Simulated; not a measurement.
# CH₅NOSiZn: single points with varied inputs

Aim: run CH₅NOSiZn under a spread of inputs, and see what each costs and gives.

Computed with an electronic-structure code, Gaussian basis. Level: the settings change from run to run.

**1. The molecule**

The geometry comes from an earlier relaxation with PBE0-D4 in a triple-zeta def2 set; it is a stationary point, not always the lowest conformer.

10 atoms, charge 0, spin multiplicity 1.

Atoms are counted from 1 here; the program's logs count them from 0.

Bond lengths: C1–N2 1.478 Å, C1–Si5 1.945 Å, C1–H6 1.099 Å, C1–H7 1.099 Å, N2–Zn3 1.852 Å, N2–H8 1.009 Å, Zn3–O4 1.838 Å, O4–Si5 1.643 Å, Si5–H9 1.490 Å, Si5–H10 1.491 Å. Angles: N2–C1–Si5 113.1°, N2–C1–H6 109.6°, N2–C1–H7 113.0°, Si5–C1–H6 106.7°, Si5–C1–H7 107.2°, H6–C1–H7 106.8°, C1–N2–Zn3 99.6°, C1–N2–H8 112.4°, Zn3–N2–H8 122.2°, N2–Zn3–O4 114.2°, Zn3–O4–Si5 99.4°, C1–Si5–O4 107.8°, C1–Si5–H9 108.1°, C1–Si5–H10 109.2°, O4–Si5–H9 112.0°, O4–Si5–H10 111.2°, H9–Si5–H10 108.4°.

**2. CAM-B3LYP/def2-TZVP**

Options: charge -1, multiplicity 2, atoms shaken by 0.15 Å, D3(BJ) with three-body dispersion, the search for lower states set to light.

The input, in.yaml:

```yaml
crystal:
  periodic: [false, false, false]
  atoms:
    - {symbol: C, position_ang: [0.313171, -0.220223, 0.669292]}
    - {symbol: N, position_ang: [0.050200, -1.620931, 0.179633]}
    - {symbol: Zn, position_ang: [-0.809209, -1.007206, -1.426273]}
    - {symbol: O, position_ang: [-0.803197, 0.445600, -1.707042]}
    - {symbol: Si, position_ang: [0.194801, 1.093721, -0.366978]}
    - {symbol: H, position_ang: [1.023928, -0.046495, 1.312456]}
    - {symbol: H, position_ang: [-0.386630, 0.120244, 1.396478]}
    - {symbol: H, position_ang: [-0.219639, -2.136652, 0.956856]}
    - {symbol: H, position_ang: [-0.731015, 2.559272, -0.088471]}
    - {symbol: H, position_ang: [1.369711, 1.454390, -1.154707]}
basis:
  gaussian: {orbitals: def2-TZVP}
total_charge: -1
magnetization: {spin_polarized: true, initial_magnetization: 1}
hamiltonian: {xc: {name: CAM-B3LYP}, dispersion: d3bjatm}
scf: {lower_state_search: light}
output: {forces: true}
```

The run is started by

```sh
$ dft run in.yaml --threads 4 --pin off --events-out ev --progress --plain --max-ram 10444MiB
```

Output (excerpt; [...] marks lines left out):

```text
Functional definition: CAM-B3LYP
  name "CAM-B3LYP"
  cite "Yanai, Tew & Handy, Chem. Phys. Lett. 393, 51 (2004) doi:10.1016/j.cplett.2004.06.011"
  cite "Iikura, Tsuneda, Yanai & Hirao, J. Chem. Phys. 115, 3540 (2001) doi:10.1063/1.1383587"
  cite "Becke, Phys. Rev. A 38, 3098 (1988) doi:10.1103/PhysRevA.38.3098"
  cite "Lee, Yang & Parr, Phys. Rev. B 37, 785 (1988) doi:10.1103/PhysRevB.37.785"
  cite "Vosko, Wilk & Nusair, Can. J. Phys. 58, 1200 (1980) doi:10.1139/p80-159"
[...]
  # Exact exchange under (alpha + beta erf(omega r))/r, Becke's under what is left of 1/r.
[...]
1489 factors; their error is unknown
355 factors; integrals over basis functions are off by at most 2.4e-5 eV
[...]
mean field -60952.57661339 eV, -2239.9658754016 hartree, gradient 5.8e-5 eV, S^2 0.752052; 0 other end points of the search recorded, 0 dependent functions left out
[...]
reference -60952.57674713 eV, -2239.9658803167 hartree; 36, 35 occupied and 172, 173 virtual orbitals, 1489 factors
Total energy: -60952.79220927 eV, -2239.9737984042 hartree
Atom 0 at     0.313171    -0.220223     0.669292 Å, force    -2.979745    -4.131269     1.037464 eV/Å
Atom 1 at     0.050200    -1.620931     0.179633 Å, force     1.593713     2.519255    -0.909754 eV/Å
Atom 2 at    -0.809209    -1.007206    -1.426273 Å, force    -1.582738   -18.808408     1.518607 eV/Å
Atom 3 at    -0.803197     0.445600    -1.707042 Å, force     1.782016    18.281147    -0.864002 eV/Å
Atom 4 at     0.194801     1.093721    -0.366978 Å, force    -3.843782     4.663114    -6.946441 eV/Å
Atom 5 at     1.023928    -0.046495     1.312456 Å, force     5.466716     0.095624     3.189674 eV/Å
Atom 6 at    -0.386630     0.120244     1.396478 Å, force    -2.175983     0.096179     0.867411 eV/Å
Atom 7 at    -0.219639    -2.136652     0.956856 Å, force    -0.754635    -1.246303     1.379208 eV/Å
Atom 8 at    -0.731015     2.559272    -0.088471 Å, force     1.669838    -2.012167     0.373042 eV/Å
Atom 9 at     1.369711     1.454390    -1.154707 Å, force     0.824601     0.542827     0.354790 eV/Å
Dipole moment:     0.326886     0.430906     0.831956 e Å
```

It took 9 s on 4 threads of Arm Neoverse V1, shared host; peak memory 1 GiB.

Largest force 18.936 eV/Å, ⟨S²⟩ 0.752.

**3. PBE/def2-SVPD**

Set apart from the defaults: multiplicity 3, restricted open-shell orbitals, atoms shaken by 0.03 Å, a grid of angular degree 47, D3(BJ) dispersion.

The input, in.yaml:

```yaml
crystal:
  periodic: [false, false, false]
  atoms:
    - {symbol: C, position_ang: [0.151923, -0.186769, 0.780061]}
    - {symbol: N, position_ang: [0.112210, -1.588700, 0.344889]}
    - {symbol: Zn, position_ang: [-0.851674, -1.249895, -1.301887]}
    - {symbol: O, position_ang: [-0.764205, 0.435571, -1.855528]}
    - {symbol: Si, position_ang: [0.061717, 1.105482, -0.585298]}
    - {symbol: H, position_ang: [1.144497, -0.076183, 1.224461]}
    - {symbol: H, position_ang: [-0.566697, 0.022487, 1.569148]}
    - {symbol: H, position_ang: [-0.214957, -2.220687, 0.988560]}
    - {symbol: H, position_ang: [-0.641949, 2.240673, -0.093190]}
    - {symbol: H, position_ang: [1.442882, 1.532108, -1.050928]}
basis:
  gaussian: {orbitals: def2-SVPD, final_grid: {core_spheres: 20, valence_spheres: 16, degree: 47}}
magnetization: {spin_polarized: false, initial_magnetization: 2}
hamiltonian: {xc: {name: PBE}, dispersion: d3bj}
```

The command is unchanged.

Output (excerpt; [...] marks lines left out):

```text
Functional definition: PBE
  name "PBE"
  cite "Perdew, Burke & Ernzerhof, Phys. Rev. Lett. 77, 3865 (1996) doi:10.1103/PhysRevLett.77.3865"
  parent pbe
[...]
1456 factors; their error is unknown
[...]
mean field -60921.49720196 eV, -2238.8237280983 hartree, gradient 1.9e-5 eV, S^2 2.000000; 7 other end points of the search recorded, 0 dependent functions left out
reference -60921.49725590 eV, -2238.8237300804 hartree; 36, 34 occupied and 125, 127 virtual orbitals, 1456 factors
Total energy: -60921.74688721 eV, -2238.8329038617 hartree
```

Run time: 17 s. Hardware: 4 threads of Arm Neoverse V1, shared host; peak memory 0.43 GiB.

**4. RPBE/def2-TZVPP**

This run has unrestricted orbitals, density fitting with def2-universal-jkfit, the search for lower states set to off.

The input, in.yaml:

```yaml
crystal:
  periodic: [false, false, false]
  atoms:
    - {symbol: C, position_ang: [0.209637, -0.212477, 0.789741]}
    - {symbol: N, position_ang: [0.107126, -1.601532, 0.294466]}
    - {symbol: Zn, position_ang: [-0.826281, -1.302691, -1.276428]}
    - {symbol: O, position_ang: [-0.774600, 0.437823, -1.865015]}
    - {symbol: Si, position_ang: [0.064572, 1.114475, -0.625490]}
    - {symbol: H, position_ang: [1.189243, -0.061548, 1.265495]}
    - {symbol: H, position_ang: [-0.551442, 0.032596, 1.543369]}
    - {symbol: H, position_ang: [-0.222812, -2.239554, 1.003598]}
    - {symbol: H, position_ang: [-0.627671, 2.311658, -0.070101]}
    - {symbol: H, position_ang: [1.432218, 1.521249, -1.059645]}
basis:
  gaussian: {orbitals: def2-TZVPP, fitting: {mean_field: def2-universal-jkfit}}
magnetization: {spin_polarized: true, initial_magnetization: 0}
hamiltonian: {xc: {name: RPBE}}
scf: {lower_state_search: off}
```

Same command.

Output (excerpt; [...] marks lines left out):

```text
Functional definition: RPBE
  name "RPBE"
  cite "Hammer, Hansen & Nørskov, Phys. Rev. B 59, 7413 (1999) doi:10.1103/PhysRevB.59.7413"
  cite "Perdew, Burke & Ernzerhof, Phys. Rev. Lett. 77, 3865 (1996) doi:10.1103/PhysRevLett.77.3865"
[...]
711 factors; integrals over basis functions are off by at most 1.1e0 eV
[...]
mean field -60952.90762101 eV, -2239.9780397076 hartree, gradient 1.5e-6 eV, S^2 0.000000; 0 other end points of the search recorded, 0 dependent functions left out
reference -60952.90766996 eV, -2239.9780415062 hartree; 35, 35 occupied and 234, 234 virtual orbitals, 711 factors
Total energy: -60952.90766996 eV, -2239.9780415062 hartree
Checks for a lower state left out: stability, starts, cluster_reference, orbital_swaps, neighbouring_geometries, increment
```

It took 2.6 s on 4 threads of Arm Neoverse V1, shared host; peak memory 0.44 GiB.

⟨S²⟩ 0.000.

**5. wB97X-V/aug-pcseg-2**

Set apart from the defaults: multiplicity 3.

in.yaml, as its differences from that of step 4:

```diff
@@ -14,5 +14,4 @@
 basis:
-  gaussian: {orbitals: def2-TZVPP, fitting: {mean_field: def2-universal-jkfit}}
-magnetization: {spin_polarized: true, initial_magnetization: 0}
-hamiltonian: {xc: {name: RPBE}}
-scf: {lower_state_search: off}
+  gaussian: {orbitals: aug-pcseg-2}
+magnetization: {spin_polarized: true, initial_magnetization: 2}
+hamiltonian: {xc: {name: wB97X-V}}
```

The command is unchanged.

Output (excerpt; [...] marks lines left out):

```text
Functional definition: wB97X-V
  name "wB97X-V"
  cite "Mardirossian & Head-Gordon, Phys. Chem. Chem. Phys. 16, 9904 (2014) doi:10.1039/C3CP54374A"
  cite "Becke, J. Chem. Phys. 107, 8554 (1997) doi:10.1063/1.475007"
  cite "Vydrov & Van Voorhis, J. Chem. Phys. 133, 244103 (2010) doi:10.1063/1.3521275"
[...]
      + integral(e_c_pw_opposite_spin*poly(b97_u_opposite, cos0, cos1)) + vv10(b, c)
1794 factors; their error is unknown
661 factors; integrals over basis functions are off by at most 2.9e-5 eV
[...]
mean field -60946.99776973 eV, -2239.7608566789 hartree, gradient 7.3e-5 eV, S^2 2.006182; 0 other end points of the search recorded, 0 dependent functions left out
reference -60946.99776999 eV, -2239.7608566884 hartree; 36, 34 occupied and 348, 350 virtual orbitals, 1794 factors
Total energy: -60946.99776999 eV, -2239.7608566884 hartree
```

Wall time 52 s (4 threads of Arm Neoverse V1, shared host); peak memory 2.9 GiB.

⟨S²⟩ 2.006.

**6. revPBE0/aug-cc-pVDZ**

This run has D3(BJ) with three-body dispersion, the search for lower states set to off.

in.yaml, as its differences from that of step 5:

```diff
@@ -14,4 +14,4 @@
 basis:
-  gaussian: {orbitals: aug-pcseg-2}
-magnetization: {spin_polarized: true, initial_magnetization: 2}
-hamiltonian: {xc: {name: wB97X-V}}
+  gaussian: {orbitals: aug-cc-pVDZ}
+hamiltonian: {xc: {name: revPBE0}, dispersion: d3bjatm}
+scf: {lower_state_search: off}
```

Launched as before.

Output (excerpt; [...] marks lines left out):

```text
Functional definition: revPBE0
  name "revPBE0"
  cite "Zhang & Yang, Phys. Rev. Lett. 80, 890 (1998) doi:10.1103/PhysRevLett.80.890"
  cite "Adamo & Barone, J. Chem. Phys. 110, 6158 (1999) doi:10.1063/1.478522"
  cite "Perdew, Burke & Ernzerhof, Phys. Rev. Lett. 77, 3865 (1996) doi:10.1103/PhysRevLett.77.3865"
[...]
2037 factors; their error is unknown
[...]
mean field -60947.34439054 eV, -2239.7735947584 hartree, gradient 1.9e-6 eV, S^2 0.000000; 0 other end points of the search recorded, 0 dependent functions left out
reference -60947.34446750 eV, -2239.7735975868 hartree; 35, 35 occupied and 165, 165 virtual orbitals, 2037 factors
Total energy: -60947.88522882 eV, -2239.7934701989 hartree
Checks for a lower state left out: stability, starts, cluster_reference, orbital_swaps, neighbouring_geometries, increment
```

It took 2.6 s on 4 threads of Arm Neoverse V1, shared host; peak memory 0.58 GiB.

**7. B97/def2-mTZVP**

Options: atoms shaken by 0.15 Å, a point charge of 1.00 e beside it.

The input, in.yaml:

```yaml
crystal:
  periodic: [false, false, false]
  atoms:
    - {symbol: C, position_ang: [0.489513, -0.135880, 0.728210]}
    - {symbol: N, position_ang: [0.107375, -1.598945, 0.281568]}
    - {symbol: Zn, position_ang: [-1.282231, -1.142717, -1.187413]}
    - {symbol: O, position_ang: [-0.883537, 0.557131, -2.080426]}
    - {symbol: Si, position_ang: [-0.165205, 1.424830, -0.521827]}
    - {symbol: H, position_ang: [1.192410, 0.254724, 1.409801]}
    - {symbol: H, position_ang: [-0.393820, 0.120589, 1.623218]}
    - {symbol: H, position_ang: [-0.231182, -2.087129, 1.176363]}
    - {symbol: H, position_ang: [-0.591727, 2.214500, 0.116524]}
    - {symbol: H, position_ang: [1.402766, 1.477257, -1.350580]}
basis:
  gaussian: {orbitals: def2-mTZVP, point_charges: [{charge: 1.00, position_ang: [5.762, 0.649, -0.712]}]}
hamiltonian: {xc: {name: B97}}
output: {forces: true}
```

Launched as before.

Output (excerpt; [...] marks lines left out):

```text
Functional definition: B97
  name "B97"
  cite "Becke, J. Chem. Phys. 107, 8554 (1997) doi:10.1063/1.475007"
[...]
      + integral(e_c_pw_opposite_spin*poly(b97_u_opposite, cos0, cos1, cos2))
1267 factors; integrals over basis functions are off by at most 1.0e-3 eV
[...]
mean field -60943.58167808 eV, -2239.6353176260 hartree, gradient 2.1e-5 eV, S^2 0.000000; 0 other end points of the search recorded, 0 dependent functions left out
[...]
reference -60943.58170902 eV, -2239.6353187631 hartree; 35, 35 occupied and 97, 97 virtual orbitals, 1267 factors
Total energy: -60943.58170902 eV, -2239.6353187631 hartree
Atom 0 at     0.489513    -0.135880     0.728210 Å, force    -7.426777     1.070222     0.849043 eV/Å
Atom 1 at     0.107375    -1.598945     0.281568 Å, force     0.279126     1.019966     1.004123 eV/Å
Atom 2 at    -1.282231    -1.142717    -1.187413 Å, force     1.754713     0.900089     0.631290 eV/Å
Atom 3 at    -0.883537     0.557131    -2.080426 Å, force    -0.046088     0.865644     4.074214 eV/Å
Atom 4 at    -0.165205     1.424830    -0.521827 Å, force    10.131536   -17.189811   -13.887888 eV/Å
Atom 5 at     1.192410     0.254724     1.409801 Å, force     2.578898    -0.781130     0.167223 eV/Å
Atom 6 at    -0.393820     0.120589     1.623218 Å, force     1.417742    -0.477715    -1.846853 eV/Å
Atom 7 at    -0.231182    -2.087129     1.176363 Å, force     0.412231     0.861833    -1.745351 eV/Å
Atom 8 at    -0.591727     2.214500     0.116524 Å, force    -6.933198    12.696285     9.443733 eV/Å
Atom 9 at     1.402766     1.477257    -1.350580 Å, force    -2.044127     1.050422     1.340302 eV/Å
Dipole moment:    -1.024276    -0.266541     0.414760 e Å
```

It took 4.9 s on 4 threads of Arm Neoverse V1, shared host; peak memory 0.38 GiB.

Largest force 24.311 eV/Å, dipole 5.46 D.

**8. B2GP-PLYP/ANO-RCC-VTZP**

This run has finite nuclei.

The input, in.yaml:

```yaml
crystal:
  periodic: [false, false, false]
  atoms:
    - {symbol: C, position_ang: [0.209637, -0.212477, 0.789741]}
    - {symbol: N, position_ang: [0.107126, -1.601532, 0.294466]}
    - {symbol: Zn, position_ang: [-0.826281, -1.302691, -1.276428]}
    - {symbol: O, position_ang: [-0.774600, 0.437823, -1.865015]}
    - {symbol: Si, position_ang: [0.064572, 1.114475, -0.625490]}
    - {symbol: H, position_ang: [1.189243, -0.061548, 1.265495]}
    - {symbol: H, position_ang: [-0.551442, 0.032596, 1.543369]}
    - {symbol: H, position_ang: [-0.222812, -2.239554, 1.003598]}
    - {symbol: H, position_ang: [-0.627671, 2.311658, -0.070101]}
    - {symbol: H, position_ang: [1.432218, 1.521249, -1.059645]}
basis:
  gaussian: {orbitals: ANO-RCC-VTZP, nuclear_model: gaussian}
hamiltonian: {xc: {name: B2GP-PLYP}}
output: {forces: true}
```

Launched as before.

Output (excerpt; [...] marks lines left out):

```text
Functional definition: B2GP-PLYP
  name "B2GP-PLYP"
  cite "Karton, Tarnopolsky, Lamère, Schatz & Martin, J. Phys. Chem. A 112, 12868 (2008) doi:10.1021/jp801805p"
  cite "Becke, Phys. Rev. A 38, 3098 (1988) doi:10.1103/PhysRevA.38.3098"
  cite "Lee, Yang & Parr, Phys. Rev. B 37, 785 (1988) doi:10.1103/PhysRevB.37.785"
[...]
1528 factors; integrals over basis functions are off by at most 1.0e-3 eV
[...]
mean field -61390.32784841 eV, -2256.0529365702 hartree, gradient 7.0e-6 eV, S^2 0.000000; 0 other end points of the search recorded, 0 dependent functions left out
13 core orbitals not correlated, not the lowest: weight in the atoms' cores, before any rotation towards them, 1.000 or more for the frozen orbitals, at most 0.000 for the correlated occupied ones
reference -61390.32799286 eV, -2256.0529418789 hartree; 22, 22 occupied and 218, 218 virtual orbitals, 1528 factors
[...]
Relativity: scalar
Atom 0 at     0.209637    -0.212477     0.789741 Å, force     0.078557     0.412557     0.269581 eV/Å
Atom 1 at     0.107126    -1.601532     0.294466 Å, force    -0.179272    -0.247313    -0.266628 eV/Å
Atom 2 at    -0.826281    -1.302691    -1.276428 Å, force     0.141608     0.190979     0.184158 eV/Å
Atom 3 at    -0.774600     0.437823    -1.865015 Å, force    -0.146763    -0.399411    -0.117225 eV/Å
Atom 4 at     0.064572     1.114475    -0.625490 Å, force     0.242002     0.370629     0.232180 eV/Å
Atom 5 at     1.189243    -0.061548     1.265495 Å, force    -0.169050    -0.062496    -0.065310 eV/Å
Atom 6 at    -0.551442     0.032596     1.543369 Å, force     0.112593    -0.064580    -0.112667 eV/Å
Atom 7 at    -0.222812    -2.239554     1.003598 Å, force     0.012248     0.017314    -0.092884 eV/Å
Atom 8 at    -0.627671     2.311658    -0.070101 Å, force     0.091574    -0.159916    -0.082020 eV/Å
Atom 9 at     1.432218     1.521249    -1.059645 Å, force    -0.183497    -0.057763     0.050814 eV/Å
Dipole moment:    -0.314534    -0.606560     0.080685 e Å
```

Wall time 42 s (4 threads of Arm Neoverse V1, shared host); peak memory 1.2 GiB.

Largest force 0.500 eV/Å, dipole 3.30 D.

**9. B97M-V/def2-TZVPD**

Options: high accuracy.

in.yaml, as its differences from that of step 8:

```diff
@@ -14,4 +14,4 @@
 basis:
-  gaussian: {orbitals: ANO-RCC-VTZP, nuclear_model: gaussian}
-hamiltonian: {xc: {name: B2GP-PLYP}}
-output: {forces: true}
+  gaussian: {orbitals: def2-TZVPD}
+hamiltonian: {xc: {name: B97M-V}}
+accuracy: high
```

Launched as before.

Output (excerpt; [...] marks lines left out):

```text
Functional definition: B97M-V
  name "B97M-V"
  cite "Mardirossian & Head-Gordon, J. Chem. Phys. 142, 074111 (2015) doi:10.1063/1.4907719"
  cite "Becke, J. Chem. Phys. 107, 8554 (1997) doi:10.1063/1.475007"
  cite "Vydrov & Van Voorhis, J. Chem. Phys. 133, 244103 (2010) doi:10.1063/1.3521275"
  # Of w^i u^j: cxij and so on, Table III.
[...]
  gx(w, u) = cx00 + cx01*u + cx02*u^2 + (cx10 + cx11*u)*w
  gss(w, u) = css00 + css02*u^2 + css10*w + (css32*w^3 + css42*w^4)*u^2
  gos(w, u) = cos00 + cos01*u + cos03*u^3 + cos10*w + cos32*w^3*u^2
[...]
      + integral(e_c_pw_mod_opposite_spin*gos(b97_w_opposite, b97_u_opposite)) + vv10(b, c)
4305 factors; integrals over basis functions are off by at most 4.5e-9 eV
[...]
mean field -60942.93427903 eV, -2239.6115261499 hartree, gradient 2.4e-8 eV, S^2 0.000000; 0 other end points of the search recorded, 0 dependent functions left out
reference -60942.93428948 eV, -2239.6115265337 hartree; 35, 35 occupied and 218, 218 virtual orbitals, 4305 factors
Total energy: -60942.93428948 eV, -2239.6115265337 hartree
```

Run time: 67 s. Hardware: 4 threads of Arm Neoverse V1, shared host; peak memory 2.2 GiB.

**10. B3LYP5/6-31G**

Options: high accuracy.

in.yaml, as its differences from that of step 9:

```diff
@@ -14,4 +14,4 @@
 basis:
-  gaussian: {orbitals: def2-TZVPD}
-hamiltonian: {xc: {name: B97M-V}}
+  gaussian: {orbitals: 6-31G}
+hamiltonian: {xc: {name: B3LYP5}}
 accuracy: high
```

Launched as before.

Output (excerpt; [...] marks lines left out):

```text
Functional definition: B3LYP5
  name "B3LYP5"
  cite "Stephens, Devlin, Chabalowski & Frisch, J. Phys. Chem. 98, 11623 (1994) doi:10.1021/j100096a001"
  cite "Becke, Phys. Rev. A 38, 3098 (1988) doi:10.1103/PhysRevA.38.3098"
  cite "Lee, Yang & Parr, Phys. Rev. B 37, 785 (1988) doi:10.1103/PhysRevB.37.785"
  cite "Vosko, Wilk & Nusair, Can. J. Phys. 58, 1200 (1980) doi:10.1139/p80-159"
[...]
1906 factors; integrals over basis functions are off by at most 4.5e-9 eV
[...]
mean field -60935.58536248 eV, -2239.3414584480 hartree, gradient 6.9e-8 eV, S^2 0.000000; 0 other end points of the search recorded, 0 dependent functions left out
reference -60935.58540365 eV, -2239.3414599610 hartree; 35, 35 occupied and 44, 44 virtual orbitals, 1906 factors
Total energy: -60935.58540365 eV, -2239.3414599610 hartree
```

It took 3.6 s on 4 threads of Arm Neoverse V1, shared host; peak memory 0.33 GiB.

**11. All runs side by side**

```csv
level,charge,multiplicity,geometry,functions,energy (eV),time
CAM-B3LYP/def2-TZVP,-1,2,shaken,208,-60952.792,9 s
PBE/def2-SVPD,0,3,shaken,161,-60921.747,17 s
RPBE/def2-TZVPP,0,1,relaxed,269,-60952.908,2.6 s
wB97X-V/aug-pcseg-2,0,3,relaxed,384,-60946.998,52 s
revPBE0/aug-cc-pVDZ,0,1,relaxed,200,-60947.885,2.6 s
B97/def2-mTZVP,0,1,"shaken, point charge",132,-60943.582,4.9 s
B2GP-PLYP/ANO-RCC-VTZP,0,1,relaxed,253,-61408.356,42 s
B97M-V/def2-TZVPD,0,1,relaxed,253,-60942.934,67 s
B3LYP5/6-31G,0,1,relaxed,79,-60935.585,3.6 s
```

**12. Summary of results**

| quantity | value |
| --- | --- |
| runs | 9 |
| quickest | RPBE/def2-TZVPP, 2.6 s |
| slowest | B97M-V/def2-TZVPD, 67 s |
| spread of total energies, same state and geometry | 472.8 eV |

**Reading.** B97M-V/def2-TZVPD took 26 times as long as RPBE/def2-TZVPP. The jobs differ in tasks and options as well as level. Total energies at one charge and spin differ by 473 eV between levels, so only differences within one level mean anything. Some of these runs are scalar-relativistic and others not, which shifts the totals of all-electron atoms past neon by several eV an atom and more; core potentials, where a basis has them, take the core out of the total altogether. At the PBE0-D4/def2-TZVP geometry and in the same state, the sound runs without point charges leave forces up to 0.50 eV/Å (B2GP-PLYP/ANO-RCC-VTZP).
